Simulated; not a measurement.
# Si⁴⁺ in [Ne]: an all-electron calculation

What are the levels of the silicon ion Si4+, how large are its shells, and how does its energy divide?

Method: non-relativistic Kohn-Sham, PW91, spin-unpolarised, spherical densities, point nucleus. Code: a radial shooting solver on a logarithmic mesh, Libxc functionals.

## Step 1: The system

* element: silicon (Z = 14)
* charge: +4
* electrons: 10
* configuration: [Ne]

The outer shells:

Si⁴⁺
```
[He] core
2s [↑↓]
2p [↑↓][↑↓][↑↓]
```

## Step 2: The run

The run's settings:

```text
Z 14
configuration [Ne]
relativity non-relativistic
functional pw91,pw91
spin unpolarised
nucleus point
```

**Question.** What will this run give?

The runs gave:

| quantity | value |
| --- | --- |
| total energy | -285.55095 hartree |
| exchange-correlation share of it | 6.85 % |
| −T/E | 0.9987 |
| highest occupied level | 2p, -148.74 eV |
| most extended occupied level | 2s, <r> = 0.566 bohr |
| radius at density 0.001 e/bohr³ | 1.80 bohr |
| maxima of the radial density | 2 |
| ionisation energy, NIST | 166.77 (exp.) eV |

The radial density shows 2 maxima for 2 occupied principal shells. −T/E = 0.9987, near the virial value of 1. Minus the highest eigenvalue, 148.74 eV, is 89 % of the tabulated ionisation energy (166.77 eV); the potential of a semilocal functional falls off too fast, so its top eigenvalue is too shallow. 

**Sources of the measured values.**

From NIST: ionisation energy of Si⁴⁺ 166.767 eV.

Run time: the run behind this needed 0.06 s of wall time on one thread (processor not recorded).
